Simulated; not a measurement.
# W2N3: a N vacancy

What does a N vacancy do to the electrons of W2N3 (Cm host)? The defect is relaxed in a supercell and its densities are compared with the perfect crystal's.

Program: an electronic-structure code. Level of theory: DFT PBE, scalar-relativistic, plane waves, PAW. These are calculated values, not measurements.

## Step 1: The system as given

Symmetry: Cm, No. 8, monoclinic system. The conventional cell has a = 5.003 Å, b = 8.612 Å, c = 5.353 Å, α = 90.00°, β = 108.35°, γ = 90.00°. Around W (site symmetry 1) lie 6 N at 2.09 to 2.13 Å. W (site symmetry m) has 6 N at 2.07 to 2.09 Å in its first shell of neighbours. W (site symmetry m) has 6 N at 1.98 to 2.11 Å in its first shell of neighbours. N (site symmetry m) has 4 W at 1.98 to 2.11 Å in its first shell of neighbours. N (site symmetry 1) has 4 W at 2.01 to 2.13 Å in its first shell of neighbours. N (site symmetry 1) has 4 W at 2.09 to 2.11 Å in its first shell of neighbours. N (site symmetry m) has 4 W at 2.09 to 2.11 Å in its first shell of neighbours.

Structure file:

```
CELL_PARAMETERS angstrom
7.50504 -4.30584 0.00000
0.00000 8.61168 0.00000
-3.36938 0.00000 10.16096
ATOMIC_POSITIONS crystal
W 0.22523 0.44408 0.00454
W 0.22523 0.44408 0.50454
W 0.55856 0.11075 0.00454
W 0.55856 0.11075 0.50454
W 0.89189 0.77741 0.00454
W 0.89189 0.77741 0.50454
W 0.21501 0.10751 0.49214
W 0.21501 0.10751 0.99214
W 0.54834 0.77417 0.49214
W 0.54834 0.77417 0.99214
W 0.88168 0.44084 0.49214
W 0.88168 0.44084 0.99214
W 0.22523 0.78115 0.00454
W 0.22523 0.78115 0.50454
W 0.55856 0.44781 0.00454
W 0.55856 0.44781 0.50454
W 0.89189 0.11448 0.00454
W 0.89189 0.11448 0.50454
W 0.00544 0.50272 0.26070
W 0.00544 0.50272 0.76070
W 0.33877 0.16939 0.26070
W 0.33877 0.16939 0.76070
W 0.67211 0.83605 0.26070
W 0.67211 0.83605 0.76070
N 0.27079 0.63540 0.37493
N 0.27079 0.63540 0.87493
N 0.60412 0.30206 0.37493
N 0.60412 0.30206 0.87493
N 0.93746 0.96873 0.37493
N 0.93746 0.96873 0.87493
N 0.28101 0.30701 0.37357
N 0.28101 0.30701 0.87357
N 0.61434 0.97367 0.37357
N 0.61434 0.97367 0.87357
N 0.94768 0.64034 0.37357
N 0.94768 0.64034 0.87357
N 0.28101 0.97400 0.37357
N 0.28101 0.97400 0.87357
N 0.61434 0.64067 0.37357
N 0.61434 0.64067 0.87357
N 0.94768 0.30734 0.37357
N 0.94768 0.30734 0.87357
N 0.05181 0.68406 0.12528
N 0.05181 0.68406 0.62528
N 0.38514 0.35073 0.12528
N 0.38514 0.35073 0.62528
N 0.71848 0.01739 0.12528
N 0.71848 0.01739 0.62528
N 0.06422 0.03211 0.12646
N 0.06422 0.03211 0.62646
N 0.39755 0.69878 0.12646
N 0.39755 0.69878 0.62646
N 0.73088 0.36544 0.12646
N 0.73088 0.36544 0.62646
N 0.05181 0.36775 0.12528
N 0.05181 0.36775 0.62528
N 0.38514 0.03442 0.12528
N 0.38514 0.03442 0.62528
N 0.71848 0.70108 0.12528
N 0.71848 0.70108 0.62528
```

The runs take a perfect supercell of 60 atoms; the defect goes to fractional position (0.271, 0.635, 0.375).

## Step 2: The perfect supercell

The input, input.yaml:

```yaml
crystal:
  lattice:
    - [7.505041, -4.30584, 0.0]
    - [0.0, 8.611679, 0.0]
    - [-3.369379, 0.0, 10.160965]
  atoms:
    - { symbol: W, position: [0.225229, 0.444081, 0.004536] }
    - { symbol: W, position: [0.225229, 0.444081, 0.504536] }
    - { symbol: W, position: [0.558562, 0.110748, 0.004536] }
    - { symbol: W, position: [0.558562, 0.110748, 0.504536] }
    - { symbol: W, position: [0.891895, 0.777415, 0.004536] }
    - { symbol: W, position: [0.891895, 0.777415, 0.504536] }
    - { symbol: W, position: [0.215009, 0.107505, 0.492143] }
    - { symbol: W, position: [0.215009, 0.107505, 0.992143] }
    - { symbol: W, position: [0.548343, 0.774171, 0.492143] }
    - { symbol: W, position: [0.548343, 0.774171, 0.992143] }
    - { symbol: W, position: [0.881676, 0.440838, 0.492143] }
    - { symbol: W, position: [0.881676, 0.440838, 0.992143] }
    - { symbol: W, position: [0.225229, 0.781148, 0.004536] }
    - { symbol: W, position: [0.225229, 0.781148, 0.504536] }
    - { symbol: W, position: [0.558562, 0.447814, 0.004536] }
    - { symbol: W, position: [0.558562, 0.447814, 0.504536] }
    - { symbol: W, position: [0.891895, 0.114481, 0.004536] }
    - { symbol: W, position: [0.891895, 0.114481, 0.504536] }
    - { symbol: W, position: [0.005441, 0.50272, 0.260696] }
    - { symbol: W, position: [0.005441, 0.50272, 0.760696] }
    - { symbol: W, position: [0.338774, 0.169387, 0.260696] }
    - { symbol: W, position: [0.338774, 0.169387, 0.760696] }
    - { symbol: W, position: [0.672107, 0.836054, 0.260696] }
    - { symbol: W, position: [0.672107, 0.836054, 0.760696] }
    - { symbol: "N", position: [0.270791, 0.635395, 0.374932] }
    - { symbol: "N", position: [0.270791, 0.635395, 0.874932] }
    - { symbol: "N", position: [0.604124, 0.302062, 0.374932] }
    - { symbol: "N", position: [0.604124, 0.302062, 0.874932] }
    - { symbol: "N", position: [0.937457, 0.968729, 0.374932] }
    - { symbol: "N", position: [0.937457, 0.968729, 0.874932] }
    - { symbol: "N", position: [0.28101, 0.307006, 0.373566] }
    - { symbol: "N", position: [0.28101, 0.307006, 0.873566] }
    - { symbol: "N", position: [0.614343, 0.973673, 0.373566] }
    - { symbol: "N", position: [0.614343, 0.973673, 0.873566] }
    - { symbol: "N", position: [0.947677, 0.640339, 0.373566] }
    - { symbol: "N", position: [0.947677, 0.640339, 0.873566] }
    - { symbol: "N", position: [0.28101, 0.974004, 0.373566] }
    - { symbol: "N", position: [0.28101, 0.974004, 0.873566] }
    - { symbol: "N", position: [0.614343, 0.640671, 0.373566] }
    - { symbol: "N", position: [0.614343, 0.640671, 0.873566] }
    - { symbol: "N", position: [0.947677, 0.307337, 0.373566] }
    - { symbol: "N", position: [0.947677, 0.307337, 0.873566] }
    - { symbol: "N", position: [0.051811, 0.684059, 0.125281] }
    - { symbol: "N", position: [0.051811, 0.684059, 0.625281] }
    - { symbol: "N", position: [0.385144, 0.350726, 0.125281] }
    - { symbol: "N", position: [0.385144, 0.350726, 0.625281] }
    - { symbol: "N", position: [0.718478, 0.017393, 0.125281] }
    - { symbol: "N", position: [0.718478, 0.017393, 0.625281] }
    - { symbol: "N", position: [0.064218, 0.032109, 0.126464] }
    - { symbol: "N", position: [0.064218, 0.032109, 0.626464] }
    - { symbol: "N", position: [0.397551, 0.698775, 0.126464] }
    - { symbol: "N", position: [0.397551, 0.698775, 0.626464] }
    - { symbol: "N", position: [0.730884, 0.365442, 0.126464] }
    - { symbol: "N", position: [0.730884, 0.365442, 0.626464] }
    - { symbol: "N", position: [0.051811, 0.367752, 0.125281] }
    - { symbol: "N", position: [0.051811, 0.367752, 0.625281] }
    - { symbol: "N", position: [0.385144, 0.034418, 0.125281] }
    - { symbol: "N", position: [0.385144, 0.034418, 0.625281] }
    - { symbol: "N", position: [0.718478, 0.701085, 0.125281] }
    - { symbol: "N", position: [0.718478, 0.701085, 0.625281] }
basis:
  ecutwfc: 420
  fft_grid_basis: typed
kpoints:
  mp_grid: { grid: [2, 2, 1] }
hamiltonian:
  xc: pbe
  pseudopotentials: { kind: paw }
scf:
  occupations: { method: gaussian, width: 0.05 }
output:
  forces: true
  stress: false
  eigenvalues: true
  bader: false
  write_density: true
  volumetric_format: npy
```

Started as:

```bash
dft run input.yaml --threads 8 --pin off --max-ram 16384MiB --backend cpu --events-out ev --progress --plain --runs-dir out
```

Output, shortened:

```text
Warning: the atoms were moved onto the symmetric positions of the space group found under crystal.symmetry.tolerance 1.0e-5 (fractional; no operation is sought that the atoms, as they stand in a round, miss by more than twice it, and no atom is moved by as much as it), and the run uses [...]
Warning: RAYON_NUM_THREADS=8 ignored (pool sized by the plan → 8); use --threads N
[...]
Pseudopotentials: kind: paw
Pseudopotential: W, paw, valence charge 14, recommended cutoff 420 eV (normal), W.paw
Pseudopotential: N, paw, valence charge 5, recommended cutoff 420 eV (normal), N.paw
Functional definition: PBE
[...]
Crystal: 60 atoms, lattice volume = 656.713 Å³
Basis set: ecut = 420 eV, 12829 PW (Γ), exchange–correlation on 120×120×144 points (8 copies of the dense FFT grid, shifted against one another)
[...]
SCF iter  11: F=-263086.502547 eV  HF=-263086.502547 eV  |F-HF|=6.40e-10  |Δ(HF+E_count)|=   1.04e-8  Δρ=1.30e-6  dr2=1.25e-8  ethr=1.94e-11  ⟨swp⟩=12.3  Hψ=3469  notcnv=0
[...]
SCF converged after 11 iterations
Free energy (F): -263086.502547 eV
[...]
E sigma→0 (E₀):  -263086.502544 eV
Entropy (-TS):   -0.000007 eV (-0.000 meV/atom)
Fermi energy:    16.770488 eV
[...]
--- Forces (eV/Å), atoms counted from 1 ---
  atom   1  W      0.03280236     0.02398866    -0.12880119
  atom   2  W      0.03280236     0.02398866    -0.12880119
  atom   3  W      0.03280236     0.02398866    -0.12880119
  atom   4  W      0.03280236     0.02398866    -0.12880119
  atom   5  W      0.03280236     0.02398866    -0.12880119
  atom   6  W      0.03280236     0.02398866    -0.12880119
  atom   7  W     -0.06624355     0.00000000    -0.14347563
  atom   8  W     -0.06624355     0.00000000    -0.14347563
[...]
--- Band table (eV) ---
[...]
```

Run time: 8.4 s. Hardware: 8 threads of Arm Neoverse V2, shared host; peak memory 2.9 GiB.

## Step 3: Relaxing the defect cell

Atoms within 3.2 Å of the site are nudged at random by about 0.03 Å, and the nearest get small starting moments, so that symmetry and spin can break.

The input, input.yaml:

```yaml
crystal:
  lattice:
    - [7.505041, -4.30584, 0.0]
    - [0.0, 8.611679, 0.0]
    - [-3.369379, 0.0, 10.160965]
  atoms:
    - { symbol: W, position: [0.225229, 0.444081, 0.004536] }
    - { symbol: W, position: [0.2239533958, 0.4417488758, 0.5047850706], spin: 0.5 }
    - { symbol: W, position: [0.558562, 0.110748, 0.004536] }
    - { symbol: W, position: [0.558562, 0.110748, 0.504536] }
    - { symbol: W, position: [0.891895, 0.777415, 0.004536] }
    - { symbol: W, position: [0.891895, 0.777415, 0.504536] }
    - { symbol: W, position: [0.215009, 0.107505, 0.492143] }
    - { symbol: W, position: [0.215009, 0.107505, 0.992143] }
    - { symbol: W, position: [0.5470374051, 0.774264862, 0.489067153], spin: 0.5 }
    - { symbol: W, position: [0.548343, 0.774171, 0.992143] }
    - { symbol: W, position: [0.881676, 0.440838, 0.492143] }
    - { symbol: W, position: [0.881676, 0.440838, 0.992143] }
    - { symbol: W, position: [0.225229, 0.781148, 0.004536] }
    - { symbol: W, position: [0.2273653644, 0.7796124686, 0.5066011937], spin: 0.5 }
    - { symbol: W, position: [0.558562, 0.447814, 0.004536] }
    - { symbol: W, position: [0.558562, 0.447814, 0.504536] }
    - { symbol: W, position: [0.891895, 0.114481, 0.004536] }
    - { symbol: W, position: [0.891895, 0.114481, 0.504536] }
    - { symbol: W, position: [-0.0015305488, 0.5010458067, 0.2638778757], spin: 0.5 }
    - { symbol: W, position: [0.005441, 0.50272, 0.760696] }
    - { symbol: W, position: [0.338774, 0.169387, 0.260696] }
    - { symbol: W, position: [0.338774, 0.169387, 0.760696] }
    - { symbol: W, position: [0.672107, 0.836054, 0.260696] }
    - { symbol: W, position: [0.672107, 0.836054, 0.760696] }
    - { symbol: "N", position: [0.270791, 0.635395, 0.874932] }
    - { symbol: "N", position: [0.604124, 0.302062, 0.374932] }
    - { symbol: "N", position: [0.604124, 0.302062, 0.874932] }
    - { symbol: "N", position: [0.937457, 0.968729, 0.374932] }
    - { symbol: "N", position: [0.937457, 0.968729, 0.874932] }
    - { symbol: "N", position: [0.2850475571, 0.3068896692, 0.3737505049] }
    - { symbol: "N", position: [0.28101, 0.307006, 0.873566] }
    - { symbol: "N", position: [0.615031198, 0.9748785135, 0.3705354434] }
    - { symbol: "N", position: [0.614343, 0.973673, 0.873566] }
    - { symbol: "N", position: [0.9505011308, 0.6443880604, 0.3710793773] }
    - { symbol: "N", position: [0.947677, 0.640339, 0.873566] }
    - { symbol: "N", position: [0.269394376, 0.9673880062, 0.3706769573] }
    - { symbol: "N", position: [0.28101, 0.974004, 0.873566] }
    - { symbol: "N", position: [0.6133377822, 0.6417569434, 0.3808596559] }
    - { symbol: "N", position: [0.614343, 0.640671, 0.873566] }
    - { symbol: "N", position: [0.9503266708, 0.3068401216, 0.3746186431] }
    - { symbol: "N", position: [0.947677, 0.307337, 0.873566] }
    - { symbol: "N", position: [0.0484731346, 0.6838466098, 0.1298335685] }
    - { symbol: "N", position: [0.051811, 0.684059, 0.625281] }
    - { symbol: "N", position: [0.385144, 0.350726, 0.125281] }
    - { symbol: "N", position: [0.385144, 0.350726, 0.625281] }
    - { symbol: "N", position: [0.718478, 0.017393, 0.125281] }
    - { symbol: "N", position: [0.718478, 0.017393, 0.625281] }
    - { symbol: "N", position: [0.064218, 0.032109, 0.126464] }
    - { symbol: "N", position: [0.064218, 0.032109, 0.626464] }
    - { symbol: "N", position: [0.3954426725, 0.6966955927, 0.1248066143] }
    - { symbol: "N", position: [0.4039408302, 0.7023438913, 0.6339732587] }
    - { symbol: "N", position: [0.730884, 0.365442, 0.126464] }
    - { symbol: "N", position: [0.730884, 0.365442, 0.626464] }
    - { symbol: "N", position: [0.0462249891, 0.3675127274, 0.1236306944] }
    - { symbol: "N", position: [0.051811, 0.367752, 0.625281] }
    - { symbol: "N", position: [0.385144, 0.034418, 0.125281] }
    - { symbol: "N", position: [0.385144, 0.034418, 0.625281] }
    - { symbol: "N", position: [0.718478, 0.701085, 0.125281] }
    - { symbol: "N", position: [0.718478, 0.701085, 0.625281] }
magnetization:
  spin_polarized: true
basis:
  ecutwfc: 420
  fft_grid_basis: typed
kpoints:
  mp_grid: { grid: [2, 2, 1] }
hamiltonian:
  xc: pbe
  pseudopotentials: { kind: paw }
scf:
  occupations: { method: gaussian, width: 0.05 }
output:
  forces: true
  stress: false
  eigenvalues: false
  bader: false
  write_density: false
  volumetric_format: npy
  populations: true
relax:
  adjacent_minimum: "off"
  max_steps: 30
  f_tol: 0.05
```

Started as:

```bash
dft run input.yaml --threads 8 --pin off --max-ram 16384MiB --backend cpu --events-out ev --progress --plain --runs-dir out
```

Output:

```text
settings of this run that can trade accuracy for cost: output.eigenvalues: false. Do not mix this run's numbers with those of runs without the same settings; the input reference describes each key
Warning: RAYON_NUM_THREADS=8 ignored (pool sized by the plan → 8); use --threads N
Engine: dft, aarch64-unknown-linux-gnu
[... 4 set-up lines as earlier in the session ...]
  parameter kappa = 0.804
  parameter beta = 0.06672455060314922
  exchange = pbe_x(kappa = kappa, mu = beta*pi^2/3)
  correlation = pbe_c(beta = beta)
Crystal: 59 atoms, lattice volume = 656.713 Å³
Basis set: ecut = 420 eV, 12829 PW (Γ), exchange–correlation on 120×120×144 points (8 copies of the dense FFT grid, shifted against one another)
Bands: 316, of which v1, the nominal top of the filled ones, is band 256 counted from 1 (255 counted from 0)
Symmetry: 1 space group operations
Space group: P1 (ITA 1), of the structure as read, at distance tolerance 8.7e-5 Å
Magnetic group: BNS 1.1 (UNI 1), of the structure as read, at distance tolerance 8.7e-5 Å
k-points: 4
Non-local potential: W, projectors of the file, l = 0: 3, l = 1: 2, l = 2: 2, l = 3: 1
Non-local potential: N, projectors of the file, l = 0: 2, l = 1: 2, l = 2: 1
PAW form: soft (Blöchl's): semilocal exchange-correlation on the pseudo side does not see the compensation charge
PAW one-centre angular grid: W, 590 points (default); XC on 64 Gauss nodes
PAW one-centre angular grid: N, 110 points (default); XC on 64 Gauss nodes
Initial density: superposition of atomic densities (chi_scale 0.1, normalization cell, long waves kept (reshape's long-wave potential 0.06 eV rms))
Starting moments: Σ|m| = 2 μB on 4 of 59 sites
Initial wavefunctions: pseudopotential atomic-orbital guess
Functional: x = pbe(κ = 0.804, μ = 0.2195149727645171), c = pbe(β = 0.06672455060314922)
SCF iter   1: F=—  HF=-262746.580583 eV  |F-HF|=—  |Δ(HF+E_count)|=         —  Δρ=7.93e-2 (↑7.93e-2 ↓7.91e-2)  dr2=2.04e2  dr2_m=7.60e-2  M=1.062 μB ∫|m|=1.489 μB  β_m=0.30  ethr=3.10e-3  ⟨swp⟩=6.0  Hψ=9329  notcnv=0  defer=128
Mixer restart at iter 1: flushing history
preconditioner: auto → Resta (q_TF=auto, 2.617 Å⁻¹)  ε∞=6.8  [insulator: Δε(μ)=0.080 eV  Ē_g=10.743 eV  σ=0.050 eV  W_gap=0.74  n_scr=204 (ndim 8)  ℏωp=25.9 eV  f_vac=0.002  D(μ)=3.12/eV (n_scr^D=10)  ε∞_Penn≈6.8]
spin=Collinear: Resta preconditioning applied to the charge; magnetization (m = ρ↑ − ρ↓) channel mixes plain (no charge-response kernel on spin).
SCF iter   2: F=—  HF=-262706.001632 eV  |F-HF|=—  |Δ(HF+E_count)|=    4.06e1  Δρ=3.32e-2 (↑3.32e-2 ↓3.30e-2)  dr2=3.27e1  dr2_m=3.55e-2  M=1.088 μB ∫|m|=1.394 μB  β_m=0.39  ethr=3.10e-3  ⟨swp⟩=3.0  Hψ=4325  notcnv=0  defer=415
SCF iter   3: F=—  HF=-262699.505398 eV  |F-HF|=—  |Δ(HF+E_count)|=    6.50e0  Δρ=1.48e-2 (↑1.48e-2 ↓1.47e-2)  dr2=3.54e0  dr2_m=1.39e-2  M=0.996 μB ∫|m|=1.279 μB  β_m=0.66  ethr=3.10e-3  ⟨swp⟩=3.2  Hψ=4220  notcnv=0  defer=412
SCF iter   4: F=—  HF=-262699.668482 eV  |F-HF|=—  |Δ(HF+E_count)|=   1.63e-1  Δρ=6.31e-3 (↑6.31e-3 ↓5.76e-3)  dr2=2.01e0  dr2_m=6.87e-3  M=1.047 μB ∫|m|=1.200 μB  β_m=0.61  ethr=6.93e-4  ⟨swp⟩=3.1  Hψ=3709  notcnv=0  defer=412
SCF iter   5: F=—  HF=-262699.497974 eV  |F-HF|=—  |Δ(HF+E_count)|=   1.71e-1  Δρ=2.30e-3 (↑2.30e-3 ↓1.95e-3)  dr2=2.05e-1  dr2_m=1.98e-3  M=1.010 μB ∫|m|=1.161 μB  β_m=0.81  ethr=3.93e-4  ⟨swp⟩=3.0  Hψ=3443  notcnv=0  defer=412
SCF iter   6: F=—  HF=-262699.509889 eV  |F-HF|=—  |Δ(HF+E_count)|=         —  Δρ=1.12e-3 (↑1.12e-3 ↓9.59e-4)  dr2=6.77e-2  dr2_m=2.42e-4  M=0.995 μB ∫|m|=1.125 μB  β_m=0.81  ethr=4.02e-5  ⟨swp⟩=3.0  Hψ=4144  notcnv=0  defer=410
SCF iter   7: F=—  HF=-262699.516022 eV  |F-HF|=—  |Δ(HF+E_count)|=   6.13e-3  Δρ=5.39e-4 (↑5.39e-4 ↓5.32e-4)  dr2=1.59e-2  dr2_m=3.31e-5  M=1.000 μB ∫|m|=1.127 μB  β_m=0.75  ethr=1.33e-5  ⟨swp⟩=2.4  Hψ=3628  notcnv=0  defer=408
[... 134 lines left out ...]
    - { symbol: N, position: [0.9497611605981076, 0.6427909976443902, 0.3743269481779595] }
    - { symbol: N, position: [0.9469637067365215, 0.6412009752525037, 0.873539381317718] }
    - { symbol: N, position: [0.27895621323745734, 0.9695043201764731, 0.37362555347615206] }
    - { symbol: N, position: [0.28052213370391005, 0.9732632242896706, 0.8741482804794605] }
    - { symbol: N, position: [0.6101068364393155, 0.6386365167370962, 0.3740067393567268] }
    - { symbol: N, position: [0.6136240672812332, 0.6392228871914318, 0.8742343690243186] }
    - { symbol: N, position: [0.9498861403642138, 0.3070809803157567, 0.3743424918352593] }
    - { symbol: N, position: [0.9469263606323872, 0.305869942655127, 0.8734358014148887] }
    - { symbol: N, position: [0.05536943551565913, 0.684633313644648, 0.12589028165849678] }
    - { symbol: N, position: [0.051421842379228894, 0.6838132228513883, 0.6252349117081435] }
    - { symbol: N, position: [0.3852550102016309, 0.3511057224195381, 0.12564925984791347] }
    - { symbol: N, position: [0.38514335102094155, 0.35093466201478274, 0.6263367708885914] }
    - { symbol: N, position: [0.7192917098067981, 0.017558913921470125, 0.12595145796990256] }
    - { symbol: N, position: [0.7176484851576472, 0.015372986453299903, 0.6248944404111981] }
    - { symbol: N, position: [0.06383148446053867, 0.03200833622232955, 0.12717814630007196] }
    - { symbol: N, position: [0.06313083358875843, 0.03156911400744679, 0.6262101844404806] }
    - { symbol: N, position: [0.3970439930476182, 0.6985670470515901, 0.12624385187932924] }
    - { symbol: N, position: [0.39466457913994474, 0.6973949533540637, 0.624253195134368] }
    - { symbol: N, position: [0.7329675371018521, 0.3665214741924357, 0.12897440875666952] }
    - { symbol: N, position: [0.7294823070422349, 0.3648189870130263, 0.6255946396841741] }
    - { symbol: N, position: [0.05533586811514221, 0.3708202400417286, 0.1259016388311386] }
    - { symbol: N, position: [0.05124009512914257, 0.36728095624173485, 0.6252586460052074] }
    - { symbol: N, position: [0.38524199145776744, 0.034194942808853844, 0.12561278012451807] }
    - { symbol: N, position: [0.3851890107838247, 0.03432835628903254, 0.6263039045400013] }
    - { symbol: N, position: [0.719186139681103, 0.7016846747344502, 0.1259167190062947] }
    - { symbol: N, position: [0.7178760501603358, 0.7023517538140971, 0.6250331284251813] }
--- Löwdin populations: 59 sites ---
  site symbol       q [e]    m [muB]
     0      W     12.9966     0.0039
     1      W     13.1385     0.1209
     2      W     13.0006     0.0148
     3      W     13.0042     0.0106
     4      W     12.9970     0.0062
     5      W     13.0063     0.0011
     6      W     13.0430     0.0011
     7      W     13.0268    -0.0017
     8      W     13.1312     0.0178
     9      W     13.0304    -0.0003
    10      W     13.0191    -0.0018
    11      W     13.0381     0.0062
    12      W     12.9964     0.0040
    13      W     13.1385     0.1212
    14      W     13.0004     0.0148
    15      W     13.0044     0.0107
    16      W     12.9972     0.0061
    17      W     13.0064     0.0012
    18      W     12.7985     0.4555
    19      W     12.6232     0.0416
    20      W     12.6383     0.0231
    21      W     12.6175     0.0186
    22      W     12.6359     0.0157
    23      W     12.6186     0.0156
    24      N      5.6249     0.0088
    25      N      5.6183    -0.0011
    26      N      5.6238     0.0027
    27      N      5.6157    -0.0006
    28      N      5.6179     0.0037
    29      N      5.6187    -0.0018
    30      N      5.6284     0.0057
    31      N      5.6270     0.0020
    32      N      5.6254     0.0011
    33      N      5.6333     0.0036
    34      N      5.6252    -0.0003
    35      N      5.6188    -0.0018
    36      N      5.6285     0.0057
    37      N      5.6273     0.0020
    38      N      5.6255     0.0011
    39      N      5.6333     0.0036
    40      N      5.6251    -0.0003
    41      N      5.6798     0.0008
    42      N      5.6740     0.0112
    43      N      5.6803     0.0011
    44      N      5.6772     0.0036
    45      N      5.6771     0.0022
    46      N      5.6640     0.0062
    47      N      5.6840     0.0011
    48      N      5.6805    -0.0007
    49      N      5.6891    -0.0002
    50      N      5.6735    -0.0036
    51      N      5.6291    -0.0049
    52      N      5.6921    -0.0010
    53      N      5.6799     0.0007
    54      N      5.6740     0.0113
    55      N      5.6804     0.0011
    56      N      5.6773     0.0036
    57      N      5.6773     0.0022
    58      N      5.6640     0.0062
  spilling = 0.005328 (of n_electrons = 511.000000)
settings of this run that can trade accuracy for cost: output.eigenvalues: false. Do not mix this run's numbers with those of runs without the same settings; the input reference describes each key
```

Wall time 1.9 min (8 threads of Arm Neoverse V2, shared host); peak memory 6 GiB.

```csv
step,energy from step 1 (eV),largest force component (eV/Å)
1,0.000,1.942
2,-0.389,0.669
3,-0.506,0.175
4,-0.514,0.041
```

(Continued in part 2 of 3.)
